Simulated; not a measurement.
# Rb2NaScBr6: a trial structure relaxed, part 3 of 4

Aim: relax Rb2NaScBr6 from this start, structure listed in a database for this formula (Fm-3m, No. 225), and see where it ends.

DFT PBEsol, scalar-relativistic, plane waves, PAW. Earlier steps stand in the parts before.

### 4 Changing settings: chi_scale 0.3

Contents of input.yaml:

```yaml
crystal:
  lattice:
    - [0.0, 5.578141, 5.578141]
    - [5.578141, 0.0, 5.578141]
    - [5.578141, 5.578141, 0.0]
  atoms:
    - { symbol: Rb, position: [0.75, 0.75, 0.75] }
    - { symbol: Rb, position: [0.25, 0.25, 0.25] }
    - { symbol: Na, position: [0.5, 0.5, 0.5] }
    - { symbol: Sc, position: [0.0, 0.0, 0.0] }
    - { symbol: Br, position: [0.76158, 0.23842, 0.23842] }
    - { symbol: Br, position: [0.23842, 0.23842, 0.76158] }
    - { symbol: Br, position: [0.23842, 0.76158, 0.76158] }
    - { symbol: Br, position: [0.23842, 0.76158, 0.23842] }
    - { symbol: Br, position: [0.76158, 0.23842, 0.76158] }
    - { symbol: Br, position: [0.76158, 0.76158, 0.23842] }
basis:
  ecutwfc: 420
kpoints:
  mp_grid: { grid: [4, 4, 4] }
hamiltonian:
  xc: pbesol
scf:
  occupations: { method: gaussian, width: 0.02 }
  initial_density: { chi_scale: 0.3 }
output:
  forces: true
  eigenvalues: true
  stress: true
relax:
  adjacent_minimum: "off"
  f_tol: 0.01
  max_steps: 80
  cell: { stress_tol: 0.05 }
```

Run with:

```
> dft run input.yaml --threads 1 --pin off --max-ram 2560MiB --backend cpu --events-out ev --progress --plain --runs-dir out
```

Output:

```text
Warning: RAYON_NUM_THREADS=1 ignored (pool sized by the plan → 1); use --threads N
Engine: dft, aarch64-unknown-linux-gnu
Pseudopotentials: kind: paw
Pseudopotential: Rb, paw, valence charge 9, recommended cutoff 420 eV (normal), Rb.paw
Pseudopotential: Na, paw, valence charge 9, recommended cutoff 420 eV (normal), Na.paw
Pseudopotential: Sc, paw, valence charge 11, recommended cutoff 420 eV (normal), Sc.paw
Pseudopotential: Br, paw, valence charge 7, recommended cutoff 420 eV (normal), Br.paw
Functional definition: PBEsol
  exchange = pbesol_x
  correlation = pbesol_c
Crystal: 10 atoms, lattice volume = 347.135 Å³
Basis set: ecut = 420 eV, 6855 PW (Γ), exchange–correlation on 108×108×108 points (8 copies of the dense FFT grid, shifted against one another)
Bands: 50, of which v1, the nominal top of the filled ones, is band 40 counted from 1 (39 counted from 0)
Symmetry: 48 space group operations
Space group: Fm-3m (ITA 225), of the structure as read, at distance tolerance 7.0e-5 Å
k-points: 8 of 64
Non-local potential: Rb, projectors of the file, l = 0: 3, l = 1: 2, l = 2: 2
Non-local potential: Na, projectors of the file, l = 0: 3, l = 1: 2, l = 2: 1
Non-local potential: Sc, projectors of the file, l = 0: 3, l = 1: 2, l = 2: 3, l = 3: 1
Non-local potential: Br, projectors of the file, l = 0: 2, l = 1: 2, l = 2: 2
PAW form: soft (Blöchl's): semilocal exchange-correlation on the pseudo side does not see the compensation charge
PAW frozen core: Rb, regenerated for the run's functional, and the local potential with it (the file was generated under x = pbe(κ = 0.804, μ = 0.2195149727645171), c = pbe(β = 0.06672455060314922))
PAW frozen core: Na, regenerated for the run's functional, and the local potential with it (the file was generated under x = pbe(κ = 0.804, μ = 0.2195149727645171), c = pbe(β = 0.06672455060314922))
PAW frozen core: Sc, regenerated for the run's functional, and the local potential with it (the file was generated under x = pbe(κ = 0.804, μ = 0.2195149727645171), c = pbe(β = 0.06672455060314922))
PAW frozen core: Br, regenerated for the run's functional, and the local potential with it (the file was generated under x = pbe(κ = 0.804, μ = 0.2195149727645171), c = pbe(β = 0.06672455060314922))
PAW one-centre angular grid: Rb, 110 points (default); XC on 64 Gauss nodes
PAW one-centre angular grid: Na, 110 points (default); XC on 64 Gauss nodes
PAW one-centre angular grid: Sc, 590 points (default); XC on 64 Gauss nodes
PAW one-centre angular grid: Br, 110 points (default); XC on 64 Gauss nodes
Initial density: superposition of atomic densities (chi_scale 0.3, normalization cell, long waves kept (reshape's long-wave potential 0.02 eV rms))
Initial wavefunctions: pseudopotential atomic-orbital guess
Functional: x = pbesol(κ = 0.804, μ = 0.12345679012345678), c = pbesol(β = 0.046)
SCF iter   1: F=—  HF=-26528.378060 eV  |F-HF|=—  |Δ(HF+E_count)|=         —  Δρ=3.03e-1  dr2=6.46e2  ethr=3.10e-3  ⟨swp⟩=14.8  Hψ=2441  notcnv=0
preconditioner: auto → Resta (q_TF=auto, 2.136 Å⁻¹)  ε∞=6.9  [insulator: Δε(μ)=0.024 eV  Ē_g=5.671 eV  σ=0.020 eV  W_gap=0.58  n_scr=58 (ndim 8)  ℏωp=13.8 eV  f_vac=0.006  D(μ)=19.67/eV (n_scr^D=180)  ε∞_Penn≈6.9]
SCF iter   2: F=—  HF=-26469.501611 eV  |F-HF|=—  |Δ(HF+E_count)|=    5.89e1  Δρ=6.36e-2  dr2=2.74e1  ethr=3.10e-3  ⟨swp⟩=7.5  Hψ=1374  notcnv=0  defer=37
SCF iter   3: F=—  HF=-26461.562602 eV  |F-HF|=—  |Δ(HF+E_count)|=    7.94e0  Δρ=3.13e-2  dr2=9.11e0  ethr=3.10e-3  ⟨swp⟩=7.1  Hψ=1307  notcnv=0  defer=26
SCF iter   4: F=—  HF=-26457.583183 eV  |F-HF|=—  |Δ(HF+E_count)|=    3.98e0  Δρ=1.38e-2  dr2=1.39e0  ethr=3.10e-3  ⟨swp⟩=4.1  Hψ=895  notcnv=0  defer=37
SCF iter   5: F=—  HF=-26457.265008 eV  |F-HF|=—  |Δ(HF+E_count)|=   3.18e-1  Δρ=7.35e-3  dr2=3.34e-1  ethr=1.74e-3  ⟨swp⟩=2.2  Hψ=701  notcnv=0  defer=37
SCF iter   6: F=—  HF=-26457.220042 eV  |F-HF|=—  |Δ(HF+E_count)|=   4.50e-2  Δρ=2.60e-3  dr2=3.89e-2  ethr=4.18e-4  ⟨swp⟩=3.2  Hψ=635  notcnv=0  defer=37
SCF iter   7: F=—  HF=-26457.214726 eV  |F-HF|=—  |Δ(HF+E_count)|=   5.32e-3  Δρ=8.63e-4  dr2=4.96e-3  ethr=4.86e-5  ⟨swp⟩=3.4  Hψ=771  notcnv=0  defer=37
SCF iter   8: F=—  HF=-26457.213861 eV  |F-HF|=—  |Δ(HF+E_count)|=   8.66e-4  Δρ=3.80e-4  dr2=9.88e-4  ethr=6.20e-6  ⟨swp⟩=2.0  Hψ=682  notcnv=0  defer=37
SCF iter   9: F=—  HF=-26457.213668 eV  |F-HF|=—  |Δ(HF+E_count)|=   1.93e-4  Δρ=8.20e-5  dr2=4.59e-5  ethr=1.23e-6  ⟨swp⟩=2.0  Hψ=708  notcnv=0  defer=37
SCF iter  10: F=—  HF=-26457.213542 eV  |F-HF|=—  |Δ(HF+E_count)|=   1.25e-4  Δρ=8.18e-6  dr2=4.88e-7  ethr=5.74e-8  ⟨swp⟩=2.0  Hψ=581  notcnv=0  defer=37
SCF iter  11: F=-26457.213543 eV  HF=-26457.213543 eV  |F-HF|=1.31e-9  |Δ(HF+E_count)|=   2.40e-7  Δρ=2.14e-6  dr2=4.08e-8  ethr=1.25e-10  ⟨swp⟩=19.1  Hψ=2704  notcnv=0
SCF 1 converged in 11 iterations: F = -26457.213543 eV  dr2 = 4.08e-8
relax step   1: F+E_penalty+E_count = -26457.21354256 eV  Δ(F+E_penalty+E_count) = +0.000e0 eV  max|allowed force component| = 1.615e-1 eV/Å  Δτ_max = 0.0000 Å  P = -1.308 GPa  Ω = 347.135 Å³  (11 SCF iters, dr2 threshold 1.00e-7 eV, accepted)
Crystal: 10 atoms, lattice volume = 335.589 Å³
Basis set: ecut = 420 eV, 6567 PW (Γ), exchange–correlation on 108×108×108 points (8 copies of the dense FFT grid, shifted against one another)
Initial density: handed on by an earlier stage of this run
Initial wavefunctions: those handed on with the density
iter 1 solved again at ethr=7.56e-5 eV; its pass at ethr=3.10e-3 eV (dr2=6.05e-2 eV) is discarded
SCF iter   1: F=—  HF=-26457.306959 eV  |F-HF|=—  |Δ(HF+E_count)|=         —  Δρ=2.83e-3  dr2=6.08e-2  ethr=7.56e-5  ⟨swp⟩=3.0  Hψ=1897  notcnv=0
preconditioner: auto → Resta (q_TF=auto, 2.148 Å⁻¹)  ε∞=3.3  [insulator: Δε(μ)=3.010 eV  Ē_g=10.359 eV  σ=0.020 eV  W_gap=1.00  n_scr=58 (ndim 8)  ℏωp=15.7 eV  f_vac=0.034  D(μ)=0.00/eV (n_scr^D=0)  ε∞_Penn≈3.3]
SCF iter   2: F=—  HF=-26457.287086 eV  |F-HF|=—  |Δ(HF+E_count)|=   1.99e-2  Δρ=1.27e-3  dr2=1.40e-2  ethr=7.56e-5  ⟨swp⟩=3.2  Hψ=864  notcnv=0
SCF iter   3: F=—  HF=-26457.282214 eV  |F-HF|=—  |Δ(HF+E_count)|=   4.87e-3  Δρ=6.82e-4  dr2=3.63e-3  ethr=1.75e-5  ⟨swp⟩=3.1  Hψ=661  notcnv=0
SCF iter   4: F=—  HF=-26457.280629 eV  |F-HF|=—  |Δ(HF+E_count)|=   1.59e-3  Δρ=2.13e-4  dr2=2.61e-4  ethr=4.54e-6  ⟨swp⟩=2.1  Hψ=643  notcnv=0
SCF iter   5: F=—  HF=-26457.280492 eV  |F-HF|=—  |Δ(HF+E_count)|=   1.36e-4  Δρ=6.40e-5  dr2=1.26e-5  ethr=3.26e-7  ⟨swp⟩=2.0  Hψ=749  notcnv=0
SCF iter   6: F=-26457.280501 eV  HF=-26457.280500 eV  |F-HF|=8.33e-7  |Δ(HF+E_count)|=   7.43e-6  Δρ=1.63e-5  dr2=8.47e-7  ethr=1.25e-9  ⟨swp⟩=7.6  Hψ=1982  notcnv=0
SCF 2 converged in 6 iterations: F = -26457.280501 eV  dr2 = 8.47e-7
relax step   2: F+E_penalty+E_count = -26457.28050065 eV  Δ(F+E_penalty+E_count) = -6.696e-2 eV  max|allowed force component| = 1.101e-1 eV/Å  Δτ_max = 0.0124 Å  P = -0.439 GPa  Ω = 335.589 Å³  energy of the carried Pulay correction = +6.715e-4 eV  (6 SCF iters, dr2 threshold 1.00e-6 eV, accepted)
Crystal: 10 atoms, lattice volume = 320.736 Å³
Basis set: ecut = 420 eV, 6231 PW (Γ), exchange–correlation on 108×108×108 points (8 copies of the dense FFT grid, shifted against one another)
iter 1 solved again at ethr=4.09e-4 eV; its pass at ethr=3.10e-3 eV (dr2=3.27e-1 eV) is discarded
SCF iter   1: F=—  HF=-26457.386421 eV  |F-HF|=—  |Δ(HF+E_count)|=         —  Δρ=5.45e-3  dr2=3.30e-1  ethr=4.09e-4  ⟨swp⟩=2.6  Hψ=1915  notcnv=0
preconditioner: auto → Resta (q_TF=auto, 2.165 Å⁻¹)  ε∞=3.4  [insulator: Δε(μ)=2.797 eV  Ē_g=10.373 eV  σ=0.020 eV  W_gap=1.00  n_scr=58 (ndim 8)  ℏωp=16.1 eV  f_vac=0.025  D(μ)=0.00/eV (n_scr^D=0)  ε∞_Penn≈3.4]
SCF iter   2: F=—  HF=-26457.317821 eV  |F-HF|=—  |Δ(HF+E_count)|=   6.86e-2  Δρ=2.45e-3  dr2=2.91e-2  ethr=4.09e-4  ⟨swp⟩=3.0  Hψ=699  notcnv=0
SCF iter   3: F=—  HF=-26457.310016 eV  |F-HF|=—  |Δ(HF+E_count)|=   7.81e-3  Δρ=1.10e-3  dr2=7.74e-3  ethr=3.63e-5  ⟨swp⟩=3.1  Hψ=865  notcnv=0
SCF iter   4: F=—  HF=-26457.306486 eV  |F-HF|=—  |Δ(HF+E_count)|=   3.53e-3  Δρ=3.31e-4  dr2=8.32e-4  ethr=9.68e-6  ⟨swp⟩=3.2  Hψ=693  notcnv=0
SCF iter   5: F=—  HF=-26457.306198 eV  |F-HF|=—  |Δ(HF+E_count)|=   2.87e-4  Δρ=7.72e-5  dr2=2.44e-5  ethr=1.04e-6  ⟨swp⟩=2.0  Hψ=622  notcnv=0
SCF iter   6: F=—  HF=-26457.306102 eV  |F-HF|=—  |Δ(HF+E_count)|=   9.60e-5  Δρ=2.73e-5  dr2=1.57e-6  ethr=3.06e-8  ⟨swp⟩=2.0  Hψ=714  notcnv=0
SCF iter   7: F=-26457.306104 eV  HF=-26457.306104 eV  |F-HF|=8.31e-8  |Δ(HF+E_count)|=   1.63e-6  Δρ=3.78e-6  dr2=5.40e-8  ethr=9.47e-10  ⟨swp⟩=8.8  Hψ=1711  notcnv=0
SCF 3 converged in 7 iterations: F = -26457.306104 eV  dr2 = 5.40e-8
relax step   3: F+E_penalty+E_count = -26457.30610401 eV  Δ(F+E_penalty+E_count) = -2.560e-2 eV  max|allowed force component| = 3.605e-2 eV/Å  Δτ_max = 0.0379 Å  P = +0.136 GPa  Ω = 320.736 Å³  energy of the carried Pulay correction = +1.570e-3 eV  (7 SCF iters, dr2 threshold 7.58e-7 eV, accepted)
Crystal: 10 atoms, lattice volume = 324.179 Å³
Basis set: ecut = 420 eV, 6375 PW (Γ), exchange–correlation on 108×108×108 points (8 copies of the dense FFT grid, shifted against one another)
iter 1 solved again at ethr=2.15e-5 eV; its pass at ethr=3.10e-3 eV (dr2=1.72e-2 eV) is discarded
SCF iter   1: F=—  HF=-26457.312704 eV  |F-HF|=—  |Δ(HF+E_count)|=         —  Δρ=1.26e-3  dr2=1.83e-2  ethr=2.15e-5  ⟨swp⟩=2.8  Hψ=1817  notcnv=0
preconditioner: auto → Resta (q_TF=auto, 2.161 Å⁻¹)  ε∞=3.3  [insulator: Δε(μ)=3.218 eV  Ē_g=10.511 eV  σ=0.020 eV  W_gap=1.00  n_scr=58 (ndim 8)  ℏωp=16.0 eV  f_vac=0.030  D(μ)=0.00/eV (n_scr^D=0)  ε∞_Penn≈3.3]
SCF iter   2: F=—  HF=-26457.308744 eV  |F-HF|=—  |Δ(HF+E_count)|=   3.96e-3  Δρ=5.62e-4  dr2=1.47e-3  ethr=2.15e-5  ⟨swp⟩=3.0  Hψ=658  notcnv=0
SCF iter   3: F=—  HF=-26457.308344 eV  |F-HF|=—  |Δ(HF+E_count)|=   3.99e-4  Δρ=2.53e-4  dr2=4.25e-4  ethr=1.84e-6  ⟨swp⟩=2.0  Hψ=753  notcnv=0
SCF iter   4: F=—  HF=-26457.308170 eV  |F-HF|=—  |Δ(HF+E_count)|=   1.74e-4  Δρ=1.06e-4  dr2=7.38e-5  ethr=5.31e-7  ⟨swp⟩=2.2  Hψ=526  notcnv=0
SCF iter   5: F=—  HF=-26457.308028 eV  |F-HF|=—  |Δ(HF+E_count)|=   1.42e-4  Δρ=1.78e-5  dr2=2.21e-6  ethr=9.23e-8  ⟨swp⟩=2.1  Hψ=612  notcnv=0
SCF iter   6: F=—  HF=-26457.308028 eV  |F-HF|=—  |Δ(HF+E_count)|=   3.64e-7  Δρ=6.21e-6  dr2=8.25e-8  ethr=2.77e-9  ⟨swp⟩=2.0  Hψ=720  notcnv=0
SCF iter   7: F=-26457.308028 eV  HF=-26457.308028 eV  |F-HF|=5.89e-9  |Δ(HF+E_count)|=   5.18e-8  Δρ=1.09e-6  dr2=4.75e-9  ethr=1.02e-10  ⟨swp⟩=7.9  Hψ=1568  notcnv=0
SCF 4 converged in 7 iterations: F = -26457.308028 eV  dr2 = 4.75e-9
relax step   4: F+E_penalty+E_count = -26457.30802806 eV  Δ(F+E_penalty+E_count) = -1.924e-3 eV  max|allowed force component| = 2.906e-3 eV/Å  Δτ_max = 0.0090 Å  P = -0.016 GPa  Ω = 324.179 Å³  energy of the carried Pulay correction = +1.358e-3 eV  (7 SCF iters, dr2 threshold 8.12e-8 eV, accepted)
Initial wavefunctions: pseudopotential atomic-orbital guess (no wavefunctions were taken with the density)
iter 1 solved again at ethr=2.63e-7 eV; its pass at ethr=3.10e-3 eV (dr2=2.10e-4 eV) is discarded
SCF iter   1: F=—  HF=-26457.306579 eV  |F-HF|=—  |Δ(HF+E_count)|=         —  Δρ=4.12e-5  dr2=7.65e-7  ethr=2.63e-7  ⟨swp⟩=4.8  Hψ=3290  notcnv=0
preconditioner: auto → Resta (q_TF=auto, 2.161 Å⁻¹)  ε∞=3.3  [insulator: Δε(μ)=3.139 eV  Ē_g=10.481 eV  σ=0.020 eV  W_gap=1.00  n_scr=58 (ndim 8)  ℏωp=16.0 eV  f_vac=0.029  D(μ)=0.00/eV (n_scr^D=0)  ε∞_Penn≈3.3]
SCF iter   2: F=—  HF=-26457.306465 eV  |F-HF|=—  |Δ(HF+E_count)|=   1.14e-4  Δρ=2.15e-5  dr2=2.19e-7  ethr=9.57e-10  ⟨swp⟩=2.5  Hψ=711  notcnv=0
SCF iter   3: F=—  HF=-26457.306466 eV  |F-HF|=—  |Δ(HF+E_count)|=   7.69e-7  Δρ=3.17e-6  dr2=6.55e-8  ethr=2.74e-10  ⟨swp⟩=2.4  Hψ=640  notcnv=0
SCF iter   4: F=—  HF=-26457.306466 eV  |F-HF|=—  |Δ(HF+E_count)|=   8.87e-9  Δρ=5.99e-7  dr2=6.61e-10  ethr=8.19e-11  ⟨swp⟩=2.2  Hψ=558  notcnv=0
SCF iter   5: F=-26457.306466 eV  HF=-26457.306466 eV  |F-HF|=9.09e-11  |Δ(HF+E_count)|=  2.66e-10  Δρ=1.35e-7  dr2=3.91e-11  ethr=1.00e-12  ⟨swp⟩=8.6  Hψ=1811  notcnv=0
SCF 5 converged in 5 iterations: F = -26457.306466 eV  dr2 = 3.91e-11
relax step   5: F+E_penalty+E_count = -26457.30646593 eV  Δ(F+E_penalty+E_count) = +1.562e-3 eV  max|allowed force component| = 3.037e-3 eV/Å  Δτ_max = 0.0000 Å  P = -0.013 GPa  Ω = 324.179 Å³  stress off target by 1.34e-2 GPa  SCF on the basis re-selected at this cell (its energy is not comparable with the rows above)  (5 SCF iters)
basis re-selected at this cell: Δ(F+E_penalty+E_count) = +1.562e-3 eV, ΔP = +0.002 GPa vs the last step (what re-selecting the basis moved, of the pressure what is left beyond the Pulay correction that the steps carried, after the strain that the cell walked since its last selection, with what the two solves' SCF thresholds leave and, on support functions, any second-order correction that the steps lacked; it is no measure of the basis error at this ecutwfc). This SCF's stress stands 1.34e-2 GPa from its target on what of the cell is left free (relax.cell.stress_tol is 5.00e-2 GPa) and its largest allowed force component is 3.04e-3 eV/Å (relax.f_tol is 1.00e-2 eV/Å): within both
SCF converged after 5 iterations
Free energy (F): -26457.306466 eV
Harris-Foulkes:  -26457.306466 eV  (|F-HF|=9.09e-11)
Internal energy: -26457.306466 eV  (E = F + TS)
E sigma→0 (E₀):  -26457.306466 eV
Fermi energy:    3.955291 eV
--- Per-component energies (eV) ---
  E_band       = -719.371681
  E_kinetic    = 1571.158067
  E_local      = -5179.188695  (includes V_loc(G=0)·N_el)
  E_nonlocal   = 969.393427
  E_hartree    = 1648.489678
  E_xc         = -1973.538192
  E_vxc        = -1078.874154  (∫ρ·V_xc dr)
  E_paw        = -19539.494599  (= ΣΔE_a)
  E_vpaw       = -298.839862  (= ΣTr[D̂ρ^β])
  E_aug_tail   = 0.000026  (compensation charges beyond the density's cutoff)
  E_ewald      = -3955.110860
  E_core_change = 0.984682  (= ΣΔE_core)
  E_smearing   = -0.000000  (= −TS)
  E_closure    = -0.000000  (closes the sum)
  Σ components = -26457.306466   (vs F -26457.306466, Δ=0.00e0)
--- Forces (eV/Å), atoms counted from 1 ---
  atom   1  Rb    -0.00000000    -0.00000000    -0.00000000
  atom   2  Rb     0.00000000     0.00000000     0.00000000
  atom   3  Na     0.00000000    -0.00000000     0.00000000
  atom   4  Sc    -0.00000000     0.00000000     0.00000000
  atom   5  Br     0.00303701     0.00000000     0.00000000
  atom   6  Br     0.00000000     0.00000000     0.00303701
  atom   7  Br    -0.00303701    -0.00000000    -0.00000000
  atom   8  Br     0.00000000     0.00303701     0.00000000
  atom   9  Br     0.00000000    -0.00303701    -0.00000000
  atom  10  Br    -0.00000000    -0.00000000    -0.00303701
  max |Σ_I F_I| component: 1.23e-17 eV/Å
--- Stress (GPa, compression-positive) ---
       -0.013370       0.000000      -0.000000
       -0.000000      -0.013370      -0.000000
       -0.000000      -0.000000      -0.013370
  P = ⅓ Tr σ = -0.0134 GPa (-0.134 kbar)
--- Band table (eV; the first three rows and the last of 8) ---
  k-point 0: bands = ["-47.3724", "-46.1703", "-24.8812", "-24.8812", "-24.8812", "-22.7332", "-22.7317", "-19.4679", "-19.4679", "-19.4679", "-11.1183", "-10.6560", "-10.6560", "-10.6560", "-10.5749", "-10.5749", "-6.8453", "-6.8453", "-6.8453", "-6.8191", "-6.8191", "-6.8191", "-1.1799", "0.0533", "0.0533", "0.0533", "0.2173", "0.2173", "0.2173", "0.7184", "0.7184", "1.6476", "1.6476", "1.6476", "2.0570", "2.0570", "2.0570", "2.3857", "2.3857", "2.3857", "5.5283", "5.5283", "5.5283", "6.5706", "7.3277", "7.3277", "7.9420", "8.2408", "8.3040", "8.3040"]
  k-point 1: bands = ["-47.3724", "-46.1703", "-24.8812", "-24.8812", "-24.8812", "-22.7330", "-22.7319", "-19.4679", "-19.4679", "-19.4679", "-11.0736", "-10.7167", "-10.6458", "-10.6458", "-10.5879", "-10.5879", "-6.8371", "-6.8371", "-6.8250", "-6.8184", "-6.8184", "-6.8082", "-0.9750", "-0.0856", "0.1522", "0.1522", "0.2468", "0.3280", "0.3280", "0.6976", "0.6976", "1.4451", "1.4451", "1.5511", "1.7335", "2.0092", "2.0092", "2.1963", "2.1963", "2.2749", "5.5739", "5.6296", "5.6296", "7.1685", "7.1685", "7.1839", "8.2963", "8.6172", "8.6907", "8.6907"]
  k-point 2: bands = ["-47.3724", "-46.1703", "-24.8812", "-24.8812", "-24.8812", "-22.7324", "-22.7324", "-19.4679", "-19.4679", "-19.4679", "-11.0058", "-10.8001", "-10.6239", "-10.6239", "-10.6127", "-10.6127", "-6.8242", "-6.8242", "-6.8223", "-6.8223", "-6.8016", "-6.8006", "-0.6677", "-0.2937", "0.2752", "0.2752", "0.3930", "0.5489", "0.5489", "0.6006", "0.6006", "0.9479", "1.1888", "1.1888", "1.8855", "1.9838", "1.9838", "1.9989", "1.9989", "2.0983", "5.6011", "5.7122", "5.7122", "7.0718", "7.0718", "8.1992", "8.2354", "9.0772", "9.4411", "9.4411"]
  k-point 7: bands = ["-47.3724", "-46.1703", "-24.8812", "-24.8812", "-24.8812", "-22.7324", "-22.7324", "-19.4679", "-19.4679", "-19.4679", "-10.9792", "-10.7790", "-10.6682", "-10.6682", "-10.6033", "-10.5948", "-6.8151", "-6.8151", "-6.8096", "-6.8089", "-6.8075", "-6.8067", "-0.4656", "-0.2555", "0.2748", "0.2748", "0.3950", "0.3950", "0.4705", "0.5859", "0.7592", "1.2403", "1.2403", "1.4849", "1.5693", "1.5785", "1.5785", "1.7040", "2.0711", "2.0711", "5.7059", "5.7059", "5.8884", "6.6205", "7.1303", "9.0758", "9.0758", "9.2439", "9.3506", "10.0300"]
--- Relaxed structure (4 steps of the walk, 4 accepted, 1 SCFs on fresh bases) ---
  F+E_penalty+E_count = -26457.30646593 eV   max|allowed force component| = 3.037e-3 eV/Å   (the final SCF, on the basis selected at the relaxed cell)
  cell:  # Å, volume = 324.1791 Å³
    - [2.1426437474266027e-33, 5.452366295738706, 5.452366295738706]
    - [5.452366295738706, 3.9595618568909536e-33, 5.452366295738706]
    - [5.452366295738706, 5.452366295738706, 9.553822561679231e-34]
  atoms:
    - { symbol: Rb, position: [0.75, 0.75, 0.75] }
    - { symbol: Rb, position: [0.25, 0.25, 0.25] }
    - { symbol: Na, position: [0.5, 0.5, 0.5] }
    - { symbol: Sc, position: [2.3323946221198185e-19, 3.2653524709677403e-19, -3.5763384205837197e-19] }
    - { symbol: Br, position: [0.7601047751406004, 0.23989522485939963, 0.23989522485939963] }
    - { symbol: Br, position: [0.2398952248593996, 0.2398952248593996, 0.7601047751406004] }
    - { symbol: Br, position: [0.23989522485939963, 0.7601047751406004, 0.7601047751406003] }
    - { symbol: Br, position: [0.23989522485939963, 0.7601047751406004, 0.23989522485939963] }
    - { symbol: Br, position: [0.7601047751406004, 0.23989522485939963, 0.7601047751406003] }
    - { symbol: Br, position: [0.7601047751406004, 0.7601047751406004, 0.23989522485939963] }
```

Wall time 61 s (1 thread of Arm Neoverse V2, shared host); peak memory 0.59 GiB.

```
    run     ending  energy change  pressure (GPa)  gap (eV)  force (eV/Å)  cycles  time
 step 3  converged              0             0.0      3.14          0.00       -  60 s
variant  converged   0.0 meV/atom             0.0      3.14          0.00       -  61 s
```

The changed start doesn't alter the result here (within 0.5 meV/atom).

(Part 3 of 4 ends here.)
